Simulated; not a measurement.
# NaSrYWO6: normal modes and further scans, part 3 of 3

Aim: for NaSrYWO6, get the zone-centre phonons and push the atoms along a low mode and relax.

DFT PBE, scalar-relativistic, plane waves, PAW. The steps go on from the part before.

### 7 Relaxing from there

The input, input.yaml:

```yaml
crystal:
  lattice:
    - [0.0, 4.1464292456, 4.1464292456]
    - [4.1464292456, 0.0, 4.1464292456]
    - [4.1464292456, 4.1464292456, 0.0]
  atoms:
    - { symbol: Na, position: [0.2604430264, 0.2604430264, 0.2604430264] }
    - { symbol: Sr, position: [0.7551044907, 0.7551044907, 0.7551044907] }
    - { symbol: "Y", position: [0.5000615395, 0.5000615395, 0.5000615395] }
    - { symbol: W, position: [-0.0013313286, -0.0013313286, -0.0013313286] }
    - { symbol: O, position: [0.7595825439, 0.2296278034, 0.2296278034] }
    - { symbol: O, position: [0.2242341267, 0.7644611734, 0.7644611734] }
    - { symbol: O, position: [0.7644611734, 0.7644611734, 0.2242341267] }
    - { symbol: O, position: [0.2296278034, 0.2296278034, 0.7595825439] }
    - { symbol: O, position: [0.2296278034, 0.7595825439, 0.2296278034] }
    - { symbol: O, position: [0.7644611734, 0.2242341267, 0.7644611734] }
basis:
  ecutwfc: 420
kpoints:
  mp_grid: { grid: [6, 6, 6] }
hamiltonian:
  xc: pbe
scf:
  occupations: { method: gaussian, width: 0.05 }
output:
  forces: true
  stress: true
  eigenvalues: true
  write_density: true
  write_potential: true
  elf: true
  volumetric_format: npy
relax:
  adjacent_minimum: "off"
  f_tol: 0.008
  max_steps: 80
  cell: { stress_tol: 0.08 }
```

The run is started by

```
$ dft run input.yaml --threads 2 --pin off --max-ram 5120MiB --backend cpu --events-out ev --progress --plain --runs-dir out
```

Output:

```text
Warning: RAYON_NUM_THREADS=2 ignored (pool sized by the plan → 2); use --threads N
Engine: dft, aarch64-unknown-linux-gnu
Pseudopotentials: kind: paw
Pseudopotential: Na, paw, valence charge 9, recommended cutoff 420 eV (normal), Na.paw
Pseudopotential: Sr, paw, valence charge 10, recommended cutoff 420 eV (normal), Sr.paw
Pseudopotential: Y, paw, valence charge 11, recommended cutoff 420 eV (normal), Y.paw
Pseudopotential: W, paw, valence charge 14, recommended cutoff 420 eV (normal), W.paw
Pseudopotential: O, paw, valence charge 6, recommended cutoff 420 eV (normal), O.paw
Functional definition: PBE
  parameter kappa = 0.804
  parameter beta = 0.06672455060314922
  exchange = pbe_x(kappa = kappa, mu = beta*pi^2/3)
  correlation = pbe_c(beta = beta)
Crystal: 10 atoms, lattice volume = 142.578 Å³
Basis set: ecut = 420 eV, 2741 PW (Γ), exchange–correlation on 80×80×80 points (8 copies of the dense FFT grid, shifted against one another)
Bands: 50, of which v1, the nominal top of the filled ones, is band 40 counted from 1 (39 counted from 0)
Symmetry: 6 space group operations
Space group: R3m (ITA 160), of the structure as read, at distance tolerance 5.2e-5 Å
k-points: 32 of 216 (time reversal used)
Non-local potential: Na, projectors of the file, l = 0: 3, l = 1: 2, l = 2: 1
Non-local potential: Sr, projectors of the file, l = 0: 3, l = 1: 2, l = 2: 2
Non-local potential: Y, projectors of the file, l = 0: 3, l = 1: 2, l = 2: 2, l = 3: 1
Non-local potential: W, projectors of the file, l = 0: 3, l = 1: 2, l = 2: 2, l = 3: 1
Non-local potential: O, projectors of the file, l = 0: 2, l = 1: 2, l = 2: 1
PAW form: soft (Blöchl's): semilocal exchange-correlation on the pseudo side does not see the compensation charge
PAW one-centre angular grid: Na, 110 points (default); XC on 64 Gauss nodes
PAW one-centre angular grid: Sr, 110 points (default); XC on 64 Gauss nodes
PAW one-centre angular grid: Y, 590 points (default); XC on 64 Gauss nodes
PAW one-centre angular grid: W, 590 points (default); XC on 64 Gauss nodes
PAW one-centre angular grid: O, 110 points (default); XC on 64 Gauss nodes
Initial density: superposition of atomic densities (neutral atoms: chi_scale 0, normalization atom), corrected by the library's trained network
Initial wavefunctions: pseudopotential atomic-orbital guess
Functional: x = pbe(κ = 0.804, μ = 0.2195149727645171), c = pbe(β = 0.06672455060314922)
SCF iter   1: F=—  HF=-22680.646256 eV  |F-HF|=—  |Δ(HF+E_count)|=         —  Δρ=1.32e-3  dr2=3.29e-3  ethr=1.77e-3  ⟨swp⟩=8.8  Hψ=7618  notcnv=0  defer=15
preconditioner: auto → Resta (q_TF=auto, 2.478 Å⁻¹)  ε∞=3.8  [insulator: Δε(μ)=2.547 eV  Ē_g=15.129 eV  σ=0.050 eV  W_gap=1.00  n_scr=26 (ndim 8)  ℏωp=25.3 eV  f_vac=0.042  D(μ)=0.00/eV (n_scr^D=0)  ε∞_Penn≈3.8]
SCF iter   2: F=—  HF=-22680.649955 eV  |F-HF|=—  |Δ(HF+E_count)|=   3.70e-3  Δρ=1.19e-3  dr2=2.21e-3  ethr=4.11e-6  ⟨swp⟩=2.7  Hψ=3265  notcnv=0  defer=52
SCF iter   3: F=—  HF=-22680.649727 eV  |F-HF|=—  |Δ(HF+E_count)|=   2.28e-4  Δρ=5.01e-4  dr2=6.61e-4  ethr=2.76e-6  ⟨swp⟩=2.0  Hψ=2026  notcnv=0  defer=52
SCF iter   4: F=—  HF=-22680.649716 eV  |F-HF|=—  |Δ(HF+E_count)|=   1.08e-5  Δρ=1.85e-4  dr2=7.18e-5  ethr=8.27e-7  ⟨swp⟩=2.0  Hψ=2164  notcnv=0  defer=52
SCF iter   5: F=—  HF=-22680.649712 eV  |F-HF|=—  |Δ(HF+E_count)|=   3.90e-6  Δρ=7.84e-5  dr2=2.32e-5  ethr=8.97e-8  ⟨swp⟩=2.0  Hψ=2048  notcnv=0  defer=52
SCF iter   6: F=—  HF=-22680.649709 eV  |F-HF|=—  |Δ(HF+E_count)|=   3.33e-6  Δρ=4.09e-5  dr2=3.13e-6  ethr=2.90e-8  ⟨swp⟩=2.0  Hψ=2163  notcnv=0  defer=53
SCF iter   7: F=—  HF=-22680.649709 eV  |F-HF|=—  |Δ(HF+E_count)|=   2.12e-7  Δρ=3.39e-5  dr2=1.71e-6  ethr=3.91e-9  ⟨swp⟩=2.0  Hψ=2182  notcnv=0  defer=54
SCF iter   8: F=-22680.649708 eV  HF=-22680.649708 eV  |F-HF|=3.11e-8  |Δ(HF+E_count)|=   3.89e-7  Δρ=6.06e-6  dr2=7.69e-8  ethr=1.25e-10  ⟨swp⟩=14.4  Hψ=12645  notcnv=0
SCF 1 converged in 8 iterations: F = -22680.649708 eV  dr2 = 7.69e-8
relax step   1: F+E_penalty+E_count = -22680.64970832 eV  Δ(F+E_penalty+E_count) = +0.000e0 eV  max|allowed force component| = 4.227e-2 eV/Å  Δτ_max = 0.0000 Å  P = +0.111 GPa  Ω = 142.578 Å³  (8 SCF iters, dr2 threshold 1.00e-7 eV, accepted)
[... from here on, the SCF cycles and remarks between the steps are left out ...]
relax step   2: F+E_penalty+E_count = -22680.64840047 eV  Δ(F+E_penalty+E_count) = +1.308e-3 eV  max|allowed force component| = 7.261e-2 eV/Å  Δτ_max = 0.0564 Å  P = -0.008 GPa  Ω = 142.875 Å³  energy of the carried Pulay correction = -9.203e-4 eV  (8 SCF iters, dr2 threshold 1.12e-7 eV, rejected (line search))
relax step   3: F+E_penalty+E_count = -22680.65093837 eV  Δ(F+E_penalty+E_count) = -1.230e-3 eV  max|allowed force component| = 2.857e-2 eV/Å  Δτ_max = 0.0275 Å  P = +0.001 GPa  Ω = 142.786 Å³  energy of the carried Pulay correction = -6.434e-4 eV  (10 SCF iters, accepted)
relax step   4: F+E_penalty+E_count = -22680.65138759 eV  Δ(F+E_penalty+E_count) = -4.492e-4 eV  max|allowed force component| = 5.122e-2 eV/Å  Δτ_max = 0.0186 Å  P = -0.018 GPa  Ω = 142.870 Å³  energy of the carried Pulay correction = -9.055e-4 eV  (7 SCF iters, dr2 threshold 5.10e-8 eV, accepted)
relax step   5: F+E_penalty+E_count = -22680.65191516 eV  Δ(F+E_penalty+E_count) = -5.276e-4 eV  max|allowed force component| = 8.381e-2 eV/Å  Δτ_max = 0.0195 Å  P = -0.037 GPa  Ω = 142.949 Å³  energy of the carried Pulay correction = -1.150e-3 eV  (7 SCF iters, dr2 threshold 1.64e-7 eV, accepted)
relax step   6: F+E_penalty+E_count = -22680.65131906 eV  Δ(F+E_penalty+E_count) = +5.961e-4 eV  max|allowed force component| = 9.445e-2 eV/Å  Δτ_max = 0.0066 Å  P = -0.340 GPa  Ω = 143.165 Å³  energy of the carried Pulay correction = -1.818e-3 eV  (6 SCF iters, dr2 threshold 4.39e-7 eV, accepted)
relax step   7: F+E_penalty+E_count = -22680.65305436 eV  Δ(F+E_penalty+E_count) = -1.735e-3 eV  max|allowed force component| = 6.769e-2 eV/Å  Δτ_max = 0.0237 Å  P = -0.144 GPa  Ω = 143.113 Å³  energy of the carried Pulay correction = -1.655e-3 eV  (6 SCF iters, dr2 threshold 5.58e-7 eV, accepted)
relax step   8: F+E_penalty+E_count = -22680.65436533 eV  Δ(F+E_penalty+E_count) = -1.311e-3 eV  max|allowed force component| = 1.458e-2 eV/Å  Δτ_max = 0.0140 Å  P = -0.005 GPa  Ω = 143.022 Å³  energy of the carried Pulay correction = -1.376e-3 eV  (7 SCF iters, dr2 threshold 2.86e-7 eV, accepted)
relax step   9: F+E_penalty+E_count = -22680.65418710 eV  Δ(F+E_penalty+E_count) = +1.782e-4 eV  max|allowed force component| = 1.244e-2 eV/Å  Δτ_max = 0.0056 Å  P = -0.022 GPa  Ω = 143.092 Å³  energy of the carried Pulay correction = -1.590e-3 eV  (6 SCF iters, dr2 threshold 5.00e-8 eV, accepted)
relax step  10: F+E_penalty+E_count = -22680.65436560 eV  Δ(F+E_penalty+E_count) = -1.785e-4 eV  max|allowed force component| = 3.022e-3 eV/Å  Δτ_max = 0.0045 Å  P = -0.012 GPa  Ω = 143.055 Å³  energy of the carried Pulay correction = -1.478e-3 eV  (6 SCF iters, dr2 threshold 9.68e-9 eV, accepted)
relax step  11: F+E_penalty+E_count = -22680.65601250 eV  Δ(F+E_penalty+E_count) = -1.647e-3 eV  max|allowed force component| = 3.037e-3 eV/Å  Δτ_max = 0.0000 Å  P = +0.009 GPa  Ω = 143.055 Å³  stress off target by 4.07e-2 GPa  SCF on the basis re-selected at this cell (its energy is not comparable with the rows above)  (5 SCF iters)
basis re-selected at this cell: Δ(F+E_penalty+E_count) = -1.647e-3 eV, ΔP = +0.020 GPa vs the last step (what re-selecting the basis moved, of the pressure what is left beyond the Pulay correction that the steps carried, after the strain that the cell walked since its last selection, with what the two solves' SCF thresholds leave and, on support functions, any second-order correction that the steps lacked; it is no measure of the basis error at this ecutwfc). This SCF's stress stands 4.07e-2 GPa from its target on what of the cell is left free (relax.cell.stress_tol is 8.00e-2 GPa) and its largest allowed force component is 3.04e-3 eV/Å (relax.f_tol is 8.00e-3 eV/Å): within both
SCF converged after 5 iterations
Free energy (F): -22680.656012 eV
Harris-Foulkes:  -22680.656012 eV  (|F-HF|=7.28e-12)
Internal energy: -22680.656012 eV  (E = F + TS)
E sigma→0 (E₀):  -22680.656012 eV
Fermi energy:    8.814932 eV
--- Per-component energies (eV) ---
  E_band       = -652.700397
  E_kinetic    = 2171.798260
  E_local      = -5779.481308  (includes V_loc(G=0)·N_el)
  E_nonlocal   = 650.149893
  E_hartree    = 1996.946328
  E_xc         = -1098.414325
  E_vxc        = -1218.650138  (∫ρ·V_xc dr)
  E_paw        = -15292.098664  (= ΣΔE_a)
  E_vpaw       = -470.424399  (= ΣTr[D̂ρ^β])
  E_aug_tail   = 0.014664  (compensation charges beyond the density's cutoff)
  E_ewald      = -5329.570860
  E_smearing   = -0.000000  (= −TS)
  E_closure    = -0.000000  (closes the sum)
  Σ components = -22680.656012   (vs F -22680.656012, Δ=0.00e0)
--- Forces (eV/Å), atoms counted from 1 ---
  atom   1  Na    -0.00195663    -0.00195663    -0.00195663
  atom   2  Sr     0.00268996     0.00268996     0.00268996
  atom   3  Y      0.00071686     0.00071686     0.00071686
  atom   4  W     -0.00303731    -0.00303731    -0.00303731
  atom   5  O      0.00041948    -0.00097185    -0.00097185
  atom   6  O      0.00126540     0.00092192     0.00092192
  atom   7  O      0.00092192     0.00092192     0.00126540
  atom   8  O     -0.00097185    -0.00097185     0.00041948
  atom   9  O     -0.00097185     0.00041948    -0.00097185
  atom  10  O      0.00092192     0.00126540     0.00092192
  max |Σ_I F_I| component: 2.10e-6 eV/Å
--- Stress (GPa, compression-positive) ---
        0.008816       0.015939       0.015939
        0.015939       0.008816       0.015939
        0.015939       0.015939       0.008816
  P = ⅓ Tr σ = 0.0088 GPa (0.088 kbar)
--- Band table (eV; the first three rows and the last of 32) ---
  k-point 0: bands = ["-66.9343", "-42.8860", "-32.0666", "-31.1579", "-31.1579", "-31.1534", "-26.0593", "-14.8108", "-14.7934", "-14.7934", "-12.6096", "-12.6096", "-12.5868", "-9.7628", "-9.1399", "-9.1399", "-8.3749", "-8.1111", "-8.1111", "-7.8778", "-7.8778", "-7.6380", "2.7943", "2.7943", "3.0265", "3.2840", "3.2840", "3.3228", "5.2633", "5.2796", "5.2796", "6.3859", "6.3859", "6.4182", "6.8135", "6.8538", "6.8538", "7.4524", "7.4524", "7.5411", "10.1316", "10.1316", "10.1470", "11.7613", "13.6550", "13.6550", "13.7794", "14.0992", "14.0992", "14.8689"]
[... 3 lines left out ...]
--- Relaxed structure (10 steps of the walk, 9 accepted, 1 SCFs on fresh bases) ---
  F+E_penalty+E_count = -22680.65601250 eV   max|allowed force component| = 3.037e-3 eV/Å   (the final SCF, on the basis selected at the relaxed cell)
  cell:  # Å, volume = 143.0552 Å³
    - [0.0020705749629815412, 4.152085015590247, 4.152085015590247]
    - [4.152085015590247, 0.0020705749629815404, 4.152085015590247]
    - [4.152085015590247, 4.152085015590247, 0.0020705749629815404]
  atoms:
    - { symbol: Na, position: [0.26624186197465216, 0.2662418619746522, 0.2662418619746522] }
    - { symbol: Sr, position: [0.7614229682859316, 0.7614229682859316, 0.7614229682859316] }
    - { symbol: Y, position: [0.500916987461652, 0.500916987461652, 0.5009169874616518] }
    - { symbol: W, position: [-0.0014318894256326133, -0.001431889425632613, -0.0014318894256326136] }
    - { symbol: O, position: [0.7563340885797851, 0.22829140895289973, 0.22829140895289973] }
    - { symbol: O, position: [0.21924507978066177, 0.763480218818575, 0.763480218818575] }
    - { symbol: O, position: [0.763480218818575, 0.763480218818575, 0.21924507978066177] }
    - { symbol: O, position: [0.2282914089528997, 0.2282914089528997, 0.7563340885797851] }
    - { symbol: O, position: [0.22829140895289973, 0.7563340885797851, 0.22829140895289973] }
    - { symbol: O, position: [0.763480218818575, 0.21924507978066177, 0.763480218818575] }
```

Run time: 2.9 min. Hardware: 2 threads of Arm Neoverse V1, shared host; peak memory 0.53 GiB.

The steps of the relaxation:

| step | energy from step 1 (eV/cell) | largest force component (eV/Å) | pressure (GPa) | volume (Å³) |
| --- | --- | --- | --- | --- |
| 1 | 0.0000 | 0.0423 | 0.11 | 142.58 |
| 2 | 0.0013 | 0.0726 | -0.01 | 142.88 |
| 3 | -0.0012 | 0.0286 | 0.00 | 142.79 |
| 4 | -0.0017 | 0.0512 | -0.02 | 142.87 |
| 5 | -0.0022 | 0.0838 | -0.04 | 142.95 |
| 6 | -0.0016 | 0.0945 | -0.34 | 143.17 |
| 7 | -0.0033 | 0.0677 | -0.14 | 143.11 |
| 8 | -0.0047 | 0.0146 | -0.01 | 143.02 |
| 9 | -0.0045 | 0.0124 | -0.02 | 143.09 |
| 10 | -0.0047 | 0.0030 | -0.01 | 143.06 |
| 11 | -0.0063 | 0.0030 | 0.01 | 143.06 |

Step 1 is the start. Step 11 repeats the geometry before it on a plane-wave basis chosen anew for that cell, so its energy need not be comparable with the rows above. Step 2 was tried and not accepted.

Lengths and angles in the start's conventional setting:

|  | before | after | change |
| --- | --- | --- | --- |
| a (Å) | 5.864 | 5.869 | +0.1 % |
| b (Å) | 5.864 | 5.869 | +0.1 % |
| c (Å) | 14.364 | 14.387 | +0.2 % |
| volume (Å³/atom) | 14.26 | 14.31 | +0.3 % |
| shortest distance (Å) | 1.916 | 1.909 | -0.4 % |
| space group (0.01 Å) | R3m | R3m | same |

The run keeps the 6 symmetry operations of the start, so it could not have lowered the symmetry.

The maps below are laid out on this run's own conventional cell (a, b, c = 5.869, 5.869, 14.387 Å).

Density in a lattice plane of the grid's cell (edges 5.87 and 14.39 Å, at 0.019 of the third edge), which holds Na and Sr and Y and W and O.

Values in e/Å³, 12 rows by 6 columns:
```
 0.21  0.64  0.53  0.06  0.36  0.84
 0.02  0.03  0.06  0.18  0.07  0.03
13.79  0.12  0.23  6.01  0.35  0.06
 0.13  0.05  0.07  0.15  0.08  0.05
 0.18  0.19  0.24  0.07  0.22  0.21
 3.31  0.74  0.07  0.02  0.06  0.44
 0.20  0.27  0.54  0.07  0.41  0.37
 0.10  0.05  0.09  0.35  0.11  0.05
 1.93  0.72  0.25  6.58  0.39  0.44
 0.48  0.12  0.06  0.08  0.06  0.10
 0.28  0.48  0.25  0.03  0.21  0.50
 4.10  0.82  0.10  0.02  0.08  0.52
```
Columns run along the first of these edges and rows up along the second, over one cell in 6 and 12 even steps from the bottom left corner. Atoms in the plane (fractional): Na at (1.00, 0.73), Sr at (0.00, 0.24), Y at (1.00, 0.50), W at (1.00, 0.00), O at (0.51, 0.26).

ELF in the same plane.

Values, 12 rows by 6 columns:
```
0.09 0.69 0.72 0.03 0.68 0.72
0.01 0.07 0.05 0.27 0.06 0.08
0.39 0.11 0.62 0.58 0.71 0.03
0.10 0.03 0.06 0.26 0.06 0.05
0.11 0.22 0.54 0.03 0.45 0.31
0.43 0.60 0.07 0.01 0.06 0.34
0.16 0.36 0.75 0.06 0.72 0.52
0.15 0.03 0.07 0.51 0.09 0.04
0.19 0.80 0.55 0.48 0.68 0.62
0.52 0.07 0.05 0.15 0.05 0.05
0.10 0.49 0.63 0.03 0.58 0.58
0.07 0.24 0.09 0.01 0.07 0.16
```
Columns run along the first of these edges and rows up along the second, over one cell in 6 and 12 even steps from the bottom left corner. Atoms in the plane (fractional): Na at (1.00, 0.73), Sr at (0.00, 0.24), Y at (1.00, 0.50), W at (1.00, 0.00), O at (0.51, 0.26).

Both are smooth fields of the valence electrons: close to the nuclei they are not physical.

Maxima of ELF outside the ion cores: 0.85 beside O, off the lines to its neighbours, 0.6 Å from O; 0.84 in the shell around O, 0.6 Å from O.

### 8 A further run, with the input changed

The input, input.yaml:

```yaml
crystal:
  lattice:
    - [0.00165646, 3.32166801, 3.32166801]
    - [3.32166801, 0.00165646, 3.32166801]
    - [3.32166801, 3.32166801, 0.00165646]
  atoms:
    - { symbol: Na, position: [0.266241862, 0.266241862, 0.266241862] }
    - { symbol: Sr, position: [0.7614229683, 0.7614229683, 0.7614229683] }
    - { symbol: "Y", position: [0.5009169875, 0.5009169875, 0.5009169875] }
    - { symbol: W, position: [-0.0014318894, -0.0014318894, -0.0014318894] }
    - { symbol: O, position: [0.7563340886, 0.228291409, 0.228291409] }
    - { symbol: O, position: [0.2192450798, 0.7634802188, 0.7634802188] }
    - { symbol: O, position: [0.7634802188, 0.7634802188, 0.2192450798] }
    - { symbol: O, position: [0.228291409, 0.228291409, 0.7563340886] }
    - { symbol: O, position: [0.228291409, 0.7563340886, 0.228291409] }
    - { symbol: O, position: [0.7634802188, 0.2192450798, 0.7634802188] }
basis:
  ecutwfc: 420
kpoints:
  mp_grid: { grid: [6, 6, 6] }
hamiltonian:
  xc: pbe
scf:
  occupations: { method: gaussian, width: 0.05 }
  max_iter: 50
output:
  forces: true
  eigenvalues: true
  stress: true
```

The run is started by

```
$ dft run input.yaml --threads 2 --pin off --max-ram 5120MiB --backend cpu --events-out ev --progress --plain --runs-dir out
```

Output, shortened:

```text
Warning: RAYON_NUM_THREADS=2 ignored (pool sized by the plan → 2); use --threads N
[...]
Pseudopotentials: kind: paw
Pseudopotential: Na, paw, valence charge 9, recommended cutoff 420 eV (normal), Na.paw
Pseudopotential: Sr, paw, valence charge 10, recommended cutoff 420 eV (normal), Sr.paw
Pseudopotential: Y, paw, valence charge 11, recommended cutoff 420 eV (normal), Y.paw
Pseudopotential: W, paw, valence charge 14, recommended cutoff 420 eV (normal), W.paw
[...]
  atom   5  O     20.86183079    -1.97851494    -1.97851494
  atom   6  O    -15.54708000    -1.22804852    -1.22804852
  atom   7  O     -1.22804852    -1.22804852   -15.54708000
  atom   8  O     -1.97851494    -1.97851494    20.86183079
[...]
--- Stress (GPa, compression-positive) ---
      420.025966       2.478008       2.478008
        2.478008     420.025966       2.478008
        2.478008       2.478008     420.025966
  P = ⅓ Tr σ = 420.0260 GPa (4200.260 kbar)
--- Band table (eV; the first three rows and the last of 32) ---
[...]
```

Wall time 7.7 s (2 threads of Arm Neoverse V1, shared host); peak memory 0.39 GiB.

### 9 Checking the result

The run converged and reported no error. It gives a pressure of 420 GPa and a largest force of 21.0 eV/Å, far from the sound run.

The structure was scaled down until the atoms press into each other. The shortest distance in the input is 1.53 Å, between atoms 4 (W) and 5 (O).

Fix: use the intended lattice or bond lengths.

```
    run     ending  energy change  pressure (GPa)  gap (eV)  force (eV/Å)  cycles     time
 step 7  converged              0             0.0      2.55          0.01       -  2.9 min
altered  converged  +5.18 eV/atom           420.0      1.25         21.05       8    7.7 s
```

Changing the structure moves the energy by +5.18 eV/atom, and the pressure goes from 0.0 to 420.0 GPa, the gap on the mesh goes from 2.55 to 1.25 eV and the largest force goes from 0.01 to 21.05 eV/Å.

### 10 Results

What follows sums up all 3 parts. Changes of volume or cell count from the first structure of part 1.

| quantity | value |
| --- | --- |
| modes | 30 from 154i to 872 cm⁻¹ |
| end of the relaxation, from the reference (kick along a soft mode, step 4) | -36.8 meV/atom |
| final space group (kick along a soft mode, step 4) | Cm (tolerance 0.01 Å; reference F-43m) |
| volume change (kick along a soft mode, step 4) | -3.39 % |
| end of the relaxation, from the reference (kick along a soft mode, step 6) | -1.3 meV/atom |
| final space group (kick along a soft mode, step 6) | R3m (tolerance 0.01 Å; reference F-43m) |
| volume change (kick along a soft mode, step 6) | +0.33 % |
| step 8, run with an altered structure (against step 7) | converged, 8 SCF cycles; not a sound result |

**Reading.** 6 modes are unstable at this geometry, the strongest at 154i cm⁻¹. Kick along a soft mode, step 4: it ends 36.8 meV/atom below the reference in Cm: the more symmetric structure was not the lowest nearby. Kick along a soft mode, step 6: it ends within 1.5 meV/atom of the reference, but with atoms at other places. These runs have no spin-orbit coupling; with W it would split and shift bands.
